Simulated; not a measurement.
# AlBW: exchanged sites, part 2 of 4

This session takes AlBW and sets out to find the cost of antisite disorder.

DFT PBE, scalar-relativistic, plane waves, PAW. Earlier steps stand in the parts before.

## 4. The output, continued: Al and B exchanged on 1 pairs of sites drawn at random in a supercell of the crystal

The log, continued:

```text
preconditioner: auto → Resta (q_TF=auto, 2.474 Å⁻¹)  ε∞=9.7  [insulator: Δε(μ)=0.225 eV  Ē_g=7.285 eV  σ=0.100 eV  W_gap=0.51  n_scr=72 (ndim 8)  ℏωp=21.5 eV  f_vac=0.000  D(μ)=4.71/eV (n_scr^D=20)  ε∞_Penn≈9.7]
SCF iter   2: F=—  HF=-88629.364087 eV  |F-HF|=—  |Δ(HF+E_count)|=   2.04e-4  Δρ=3.04e-4  dr2=3.75e-4  ethr=9.31e-7  ⟨swp⟩=1.0  Hψ=624  notcnv=0
SCF iter   3: F=—  HF=-88629.363997 eV  |F-HF|=—  |Δ(HF+E_count)|=   8.98e-5  Δρ=4.50e-5  dr2=8.53e-6  ethr=2.34e-7  ⟨swp⟩=2.3  Hψ=824  notcnv=0
SCF iter   4: F=—  HF=-88629.363961 eV  |F-HF|=—  |Δ(HF+E_count)|=   3.60e-5  Δρ=7.88e-6  dr2=1.76e-7  ethr=5.33e-9  ⟨swp⟩=2.0  Hψ=903  notcnv=0
iter 5 did not close the SCF: its close was put off for the readings that it lacked (scf_convergence_deferred on its scf_iter line)
SCF iter   5: F=-88629.363961 eV  HF=-88629.363961 eV  |F-HF|=7.64e-9  |Δ(HF+E_count)|=   1.32e-8  Δρ=1.60e-6  dr2=1.09e-8  ethr=1.10e-10  ⟨swp⟩=2.3  Hψ=965  notcnv=0
SCF iter   6: F=-88629.363961 eV  HF=-88629.363961 eV  |F-HF|=7.28e-11  |Δ(HF+E_count)|=   2.27e-9  Δρ=2.12e-7  dr2=1.51e-10  ethr=6.80e-12  ⟨swp⟩=3.2  Hψ=1955  notcnv=0
SCF 7 converged in 6 iterations: F = -88629.363961 eV  dr2 = 1.51e-10
relax step   7: F+E_penalty+E_count = -88629.36396128 eV  Δ(F+E_penalty+E_count) = -1.686e-3 eV  max|allowed force component| = 1.467e-2 eV/Å  Δτ_max = 0.0094 Å  P = -0.004 GPa  Ω = 287.599 Å³  energy of the carried Pulay correction = -4.779e-3 eV  (6 SCF iters, dr2 threshold 3.31e-7 eV, accepted)
Basis set: ecut = 420 eV, 5599 PW (Γ), exchange–correlation on 90×96×100 points (8 copies of the dense FFT grid, shifted against one another)
Initial wavefunctions: pseudopotential atomic-orbital guess (no wavefunctions were taken with the density)
iter 1 solved again at ethr=2.16e-7 eV; its pass at ethr=3.10e-3 eV (dr2=3.45e-4 eV) is discarded
SCF iter   1: F=—  HF=-88629.370052 eV  |F-HF|=—  |Δ(HF+E_count)|=         —  Δρ=1.29e-4  dr2=2.75e-6  ethr=2.16e-7  ⟨swp⟩=3.0  Hψ=4226  notcnv=0
preconditioner: auto → Resta (q_TF=auto, 2.474 Å⁻¹)  ε∞=9.7  [insulator: Δε(μ)=0.224 eV  Ē_g=7.285 eV  σ=0.100 eV  W_gap=0.51  n_scr=72 (ndim 8)  ℏωp=21.5 eV  f_vac=0.000  D(μ)=4.71/eV (n_scr^D=20)  ε∞_Penn≈9.7]
SCF iter   2: F=—  HF=-88629.369994 eV  |F-HF|=—  |Δ(HF+E_count)|=   5.78e-5  Δρ=6.68e-5  dr2=7.33e-7  ethr=1.72e-9  ⟨swp⟩=2.0  Hψ=912  notcnv=0
iter 3 did not close the SCF: its close was put off for the readings that it lacked (scf_convergence_deferred on its scf_iter line)
SCF iter   3: F=-88629.370009 eV  HF=-88629.370009 eV  |F-HF|=3.87e-9  |Δ(HF+E_count)|=   1.45e-5  Δρ=2.21e-6  dr2=3.81e-9  ethr=4.58e-10  ⟨swp⟩=2.7  Hψ=1134  notcnv=0
iter 4 did not close the SCF: its close was put off for the readings that it lacked (scf_convergence_deferred on its scf_iter line)
SCF iter   4: F=-88629.370009 eV  HF=-88629.370009 eV  |F-HF|=1.60e-10  |Δ(HF+E_count)|=   4.47e-9  Δρ=5.69e-7  dr2=3.63e-10  ethr=2.38e-12  ⟨swp⟩=2.2  Hψ=967  notcnv=0
iter 5 did not close the SCF: its close was put off for the readings that it lacked (scf_convergence_deferred on its scf_iter line)
SCF iter   5: F=-88629.370009 eV  HF=-88629.370009 eV  |F-HF|=1.46e-11  |Δ(HF+E_count)|=  2.04e-10  Δρ=6.93e-8  dr2=1.24e-11  ethr=1.00e-12  ⟨swp⟩=1.0  Hψ=624  notcnv=0
SCF iter   6: F=-88629.370009 eV  HF=-88629.370009 eV  |F-HF|=0.00e0  |Δ(HF+E_count)|=  1.46e-11  Δρ=1.38e-8  dr2=5.76e-13  ethr=1.00e-12  ⟨swp⟩=3.0  Hψ=1657  notcnv=0
SCF 8 converged in 6 iterations: F = -88629.370009 eV  dr2 = 5.76e-13
relax step   8: F+E_penalty+E_count = -88629.37000852 eV  Δ(F+E_penalty+E_count) = -6.047e-3 eV  max|allowed force component| = 1.478e-2 eV/Å  Δτ_max = 0.0000 Å  P = +0.015 GPa  Ω = 287.599 Å³  stress off target by 3.04e-2 GPa  SCF on the basis re-selected at this cell (its energy is not comparable with the rows above)  (6 SCF iters)
basis re-selected at this cell: Δ(F+E_penalty+E_count) = -6.047e-3 eV, ΔP = +0.019 GPa vs the last step (what re-selecting the basis moved, of the pressure what is left beyond the Pulay correction that the steps carried, after the strain that the cell walked since its last selection, with what the two solves' SCF thresholds leave and, on support functions, any second-order correction that the steps lacked; it is no measure of the basis error at this ecutwfc). The dense FFT grid was sized anew with the basis: this SCF ran on 45×48×50 points, the steps before it on 45×48×48, so part of this shift can come from that change (see relax.cell in the input reference). This SCF's stress stands 3.04e-2 GPa from its target on what of the cell is left free (relax.cell.stress_tol is 3.00e-1 GPa) and its largest allowed force component is 1.48e-2 eV/Å (relax.f_tol is 4.00e-2 eV/Å): within both
SCF converged after 6 iterations
Free energy (F): -88629.370009 eV
Harris-Foulkes:  -88629.370009 eV  (|F-HF|=0.00e0)
Internal energy: -88629.346481 eV  (E = F + TS)
E sigma→0 (E₀):  -88629.358245 eV
Entropy (-TS):   -0.023528 eV (-0.980 meV/atom)
Fermi energy:    15.995351 eV
--- Per-component energies (eV) ---
  E_band       = -954.276802
  E_kinetic    = 4206.570533
  E_local      = -9680.749712  (includes V_loc(G=0)·N_el)
  E_nonlocal   = 177.271167
  E_hartree    = 3932.835935
  E_xc         = -2724.271176
  E_vxc        = -2465.623939  (∫ρ·V_xc dr)
  E_paw        = -72872.516328  (= ΣΔE_a)
  E_vpaw       = -1057.416230  (= ΣTr[D̂ρ^β])
  E_aug_tail   = -0.000494  (compensation charges beyond the density's cutoff)
  E_ewald      = -11668.486405
  E_smearing   = -0.023528  (= −TS)
  E_closure    = 0.000000  (closes the sum)
  Σ components = -88629.370009   (vs F -88629.370009, Δ=0.00e0)
--- Forces (eV/Å), atoms counted from 1 ---
  atom   1  Al    -0.00230247     0.00071156    -0.00004432
  atom   2  B     -0.00156221     0.00769101    -0.00357251
  atom   3  Al    -0.00468145     0.00381033     0.00486591
  atom   4  Al     0.00568396    -0.00916009     0.00623738
  atom   5  Al     0.00303521    -0.00166944    -0.00362197
  atom   6  Al    -0.00119357     0.00187479    -0.01106613
  atom   7  Al     0.00005391     0.00131872    -0.00342305
  atom   8  Al    -0.00522781     0.00028221     0.00338840
  atom   9  B      0.00229836     0.00029495    -0.00091315
  atom  10  B      0.00026694    -0.00632042    -0.00671752
  atom  11  B     -0.00698143     0.00013684     0.00304439
  atom  12  B      0.00904251     0.00314183    -0.00118305
  atom  13  B     -0.00451282    -0.01143069    -0.00284177
  atom  14  B      0.00537093    -0.00199913     0.00087823
  atom  15  Al     0.00155787     0.00150887     0.00240049
  atom  16  B      0.00151421    -0.00277372     0.00068031
  atom  17  W      0.00229238     0.00204091     0.01478112
  atom  18  W      0.00327480     0.00258099     0.01404476
  atom  19  W      0.00099340    -0.00668608     0.00209744
  atom  20  W      0.00079019    -0.00270012    -0.00284871
  atom  21  W      0.00379200     0.01145268     0.00157061
  atom  22  W     -0.00539921    -0.01289325    -0.00991430
  atom  23  W      0.00046796     0.00802826    -0.00738887
  atom  24  W     -0.00857348     0.01075878    -0.00045278
  max |Σ_I F_I| component: 9.23e-7 eV/Å
--- Stress (GPa, compression-positive) ---
        0.022061       0.015399       0.003417
        0.015399       0.000875      -0.003733
        0.003417      -0.003733       0.021548
  P = ⅓ Tr σ = 0.0148 GPa (0.148 kbar)
--- Band table (eV; the first three rows and the last of 6) ---
  k-point 0: bands = ["-58.2972", "-58.2845", "-58.2653", "-58.2566", "-58.1809", "-58.0995", "-58.0458", "-57.9839", "-22.8269", "-22.7499", "-22.7096", "-22.6926", "-22.6463", "-22.6375", "-22.6097", "-22.5934", "-22.5786", "-22.5573", "-22.5462", "-22.5324", "-22.5168", "-22.4870", "-22.4397", "-22.4106", "-22.3741", "-22.3595", "-22.3506", "-22.3108", "-22.2914", "-22.2806", "-22.2433", "-22.2039", "2.8997", "4.4920", "4.8021", "5.4439", "5.8435", "6.8272", "7.1771", "7.6000", "7.7442", "7.9671", "8.2707", "9.0664", "9.3453", "9.5461", "9.8460", "9.9376", "10.1805", "10.3832", "10.6017", "10.7316", "10.8699", "11.0445", "11.3845", "11.5042", "11.5757", "11.7465", "11.8283", "12.0946", "12.1902", "12.3041", "12.4011", "12.7356", "12.9370", "13.0347", "13.2745", "13.4340", "13.5365", "13.8059", "14.0091", "14.0830", "14.2799", "14.4093", "14.7997", "15.0241", "15.3338", "15.5352", "15.7252", "16.0165", "16.3755", "16.4745", "16.5158", "16.7493", "17.2324", "17.3860", "17.6234", "17.7647", "17.9218", "18.0302", "18.1745", "18.2559", "18.3550", "18.4651", "18.6091", "18.7309", "18.8207", "18.9937", "19.0763", "19.1981", "19.2654", "19.4944", "19.8055", "20.1991"]
  k-point 1: bands = ["-58.2972", "-58.2845", "-58.2653", "-58.2566", "-58.1809", "-58.0995", "-58.0458", "-57.9839", "-22.8269", "-22.7499", "-22.7095", "-22.6925", "-22.6463", "-22.6375", "-22.6097", "-22.5934", "-22.5786", "-22.5573", "-22.5461", "-22.5325", "-22.5167", "-22.4870", "-22.4399", "-22.4104", "-22.3743", "-22.3594", "-22.3504", "-22.3108", "-22.2914", "-22.2806", "-22.2435", "-22.2038", "2.9011", "4.4999", "4.8068", "5.3762", "5.8940", "6.8680", "7.0907", "7.6193", "7.7764", "7.9986", "8.3112", "8.9794", "9.3808", "9.5624", "9.8320", "9.9712", "10.1462", "10.3446", "10.4891", "10.7103", "10.8710", "11.1077", "11.3874", "11.5358", "11.5936", "11.7382", "11.9098", "12.1027", "12.1976", "12.2886", "12.3611", "12.7773", "12.9021", "13.0376", "13.2273", "13.4357", "13.5828", "13.8156", "13.9750", "14.1896", "14.2350", "14.3601", "14.8536", "15.0216", "15.2714", "15.4876", "15.7735", "16.0741", "16.3816", "16.4839", "16.5205", "16.7696", "17.1249", "17.3351", "17.6781", "17.7929", "17.8769", "18.0398", "18.1283", "18.2544", "18.3392", "18.4567", "18.6044", "18.7368", "18.8488", "19.0391", "19.1165", "19.2005", "19.4146", "19.5520", "19.6964", "20.0955"]
  k-point 2: bands = ["-58.2963", "-58.2853", "-58.2636", "-58.2583", "-58.1808", "-58.0993", "-58.0459", "-57.9840", "-22.7814", "-22.7367", "-22.6839", "-22.6719", "-22.6479", "-22.6350", "-22.6152", "-22.6045", "-22.5951", "-22.5724", "-22.5488", "-22.5113", "-22.5042", "-22.4980", "-22.4376", "-22.4070", "-22.3974", "-22.3809", "-22.3544", "-22.3441", "-22.3016", "-22.2759", "-22.2447", "-22.2049", "3.0657", "4.3896", "4.9112", "5.6023", "6.0844", "6.5434", "6.9953", "7.4365", "7.6460", "8.4714", "8.6162", "8.8566", "9.1408", "9.4417", "9.7351", "9.8494", "10.2327", "10.2992", "10.4639", "10.6933", "10.8652", "11.0464", "11.3876", "11.5171", "11.6152", "11.7615", "11.8467", "12.0009", "12.1240", "12.2270", "12.4147", "12.8725", "13.1395", "13.1937", "13.3330", "13.5046", "13.7580", "13.8550", "13.9902", "14.1202", "14.3850", "14.4377", "14.5526", "14.6539", "14.8304", "14.9816", "15.1003", "15.6615", "16.3159", "16.6937", "16.7648", "17.1260", "17.2606", "17.3155", "17.6444", "17.7638", "17.9480", "18.0990", "18.2057", "18.2996", "18.4352", "18.5900", "18.7923", "18.9068", "19.0953", "19.2391", "19.3930", "19.5167", "19.6421", "19.7325", "19.9276", "19.9828"]
  k-point 5: bands = ["-58.2961", "-58.2855", "-58.2640", "-58.2579", "-58.1808", "-58.0993", "-58.0460", "-57.9840", "-22.7775", "-22.7312", "-22.6970", "-22.6618", "-22.6456", "-22.6375", "-22.6163", "-22.6038", "-22.5902", "-22.5840", "-22.5493", "-22.5203", "-22.5033", "-22.4882", "-22.4404", "-22.4051", "-22.3958", "-22.3794", "-22.3565", "-22.3467", "-22.2973", "-22.2842", "-22.2396", "-22.2041", "3.5983", "3.9989", "4.3846", "5.6935", "6.1826", "6.5818", "6.9402", "7.0987", "7.8565", "8.3375", "8.7464", "9.1571", "9.4488", "9.5205", "9.6106", "9.8110", "10.2328", "10.4643", "10.6183", "10.7592", "10.9305", "11.0974", "11.1315", "11.2714", "11.4308", "11.6010", "11.9427", "12.2562", "12.3361", "12.5431", "12.6216", "12.8248", "13.0465", "13.2631", "13.4845", "13.6586", "13.7547", "13.8638", "13.9609", "14.0666", "14.1288", "14.3155", "14.3990", "14.5385", "14.6259", "14.8365", "15.3674", "15.5987", "15.7296", "16.3613", "16.8393", "16.9984", "17.1513", "17.2817", "17.4084", "17.5357", "17.7559", "17.8373", "18.1085", "18.2620", "18.4328", "18.5301", "18.6095", "18.9776", "19.1216", "19.1529", "19.2655", "19.4145", "19.5479", "19.6386", "19.8460", "20.1235"]
--- Relaxed structure (7 steps of the walk, 7 accepted, 1 SCFs on fresh bases) ---
  F+E_penalty+E_count = -88629.37000852 eV   max|allowed force component| = 1.478e-2 eV/Å   (the final SCF, on the basis selected at the relaxed cell)
  cell:  # Å, volume = 287.5988 Å³
    - [6.420618423336002, -0.013122783068712654, 0.010067683846147401]
    - [3.220071164424391, -0.025841578306114655, 6.407252849753231]
    - [1.6194118341928896, -6.999872549920289, 0.024119881052122708]
  atoms:
    - { symbol: Al, position: [0.9685763463285746, 0.3761034860736382, 0.40746982078195715] }
    - { symbol: B, position: [0.4801113853807313, 0.3708258724144652, 0.32809662396301836] }
    - { symbol: Al, position: [0.19924550514164185, 0.8959045836733383, 0.4134458170502458] }
    - { symbol: Al, position: [0.7124273663723968, 0.8505139466061188, 0.41527503194116516] }
    - { symbol: Al, position: [0.30893511280578345, 0.14040102842373586, 0.5902546571748385] }
    - { symbol: Al, position: [0.7638572190192469, 0.13820353016477188, 0.5891968521586745] }
    - { symbol: Al, position: [0.5119010908132993, 0.5638836663003624, 0.5534887784631732] }
    - { symbol: Al, position: [0.05299641742417671, 0.6163982235959441, 0.6014528952469674] }
    - { symbol: B, position: [0.042040041227676905, 0.3761324146854758, 0.08025966117529156] }
    - { symbol: B, position: [0.551772273617994, 0.36336675718215344, 0.07632010729995778] }
    - { symbol: B, position: [0.2880700897070355, 0.8875546222858012, 0.0835480108551314] }
    - { symbol: B, position: [0.7975830368208856, 0.8768224920245006, 0.07594684492577684] }
    - { symbol: B, position: [0.20328777865638842, 0.12359864838326351, 0.9435628562404087] }
    - { symbol: B, position: [0.7087051905014826, 0.12497762466140022, 0.9369516616587055] }
    - { symbol: Al, position: [0.467590895632274, 0.6302179047494411, 0.8975464495354984] }
    - { symbol: B, position: [0.9538313148682549, 0.6287752752771452, 0.940356647905383] }
    - { symbol: W, position: [0.3952581293056374, 0.1286739785233288, 0.19476533918803268] }
    - { symbol: W, position: [0.8845831595425846, 0.12888255958405367, 0.19130671343012284] }
    - { symbol: W, position: [0.6427940195187445, 0.6202690750557217, 0.18712437962627426] }
    - { symbol: W, position: [0.1441162711481649, 0.6252370253631185, 0.19078783105008632] }
    - { symbol: W, position: [0.8819637301386813, 0.3594453120099171, 0.8166140204495529] }
    - { symbol: W, position: [0.3528224704574929, 0.36041478576088765, 0.8387282377178245] }
    - { symbol: W, position: [0.0925838753032876, 0.8929003827905665, 0.8186203158487388] }
    - { symbol: W, position: [0.6124773569675663, 0.8951703165108522, 0.8239381067131742] }
```

It took 44 s on 4 threads of Intel Xeon Platinum 8375C at 2.90GHz (Ice Lake), shared host; peak memory 0.96 GiB.

Step by step:

| step | energy from step 1 (eV/cell) | largest force component (eV/Å) | pressure (GPa) | volume (Å³) |
| --- | --- | --- | --- | --- |
| 1 | 0.0000 | 4.3749 | 7.18 | 281.32 |
| 2 | -2.1870 | 2.6093 | 4.66 | 280.05 |
| 3 | -2.9849 | 1.4171 | 1.58 | 283.88 |
| 4 | -3.2482 | 0.3989 | 0.07 | 286.60 |
| 5 | -3.2714 | 0.3861 | -0.20 | 288.24 |
| 6 | -3.2970 | 0.0727 | 0.07 | 287.55 |
| 7 | -3.2986 | 0.0147 | 0.00 | 287.60 |
| 8 | -3.3047 | 0.0148 | 0.01 | 287.60 |

Step 1 is the start. Step 8 repeats the geometry before on a plane-wave basis chosen anew for that cell, so the energy can jump there without any move; the table keeps such jumps.

| input's cell | before | after | change |
| --- | --- | --- | --- |
| a (Å) | 6.440 | 6.421 | -0.3 % |
| b (Å) | 7.025 | 7.171 | +2.1 % |
| c (Å) | 7.179 | 7.185 | +0.1 % |
| α (°) | 84.10 | 83.82 | -0.29° |
| β (°) | 77.04 | 76.86 | -0.18° |
| γ (°) | 62.72 | 63.23 | +0.51° |
| volume (Å³/atom) | 11.72 | 11.98 | +2.2 % |

The atom that moved most is Al7, by 0.66 Å, apart from the change of the cell.

(Continued in part 3 of 4.)
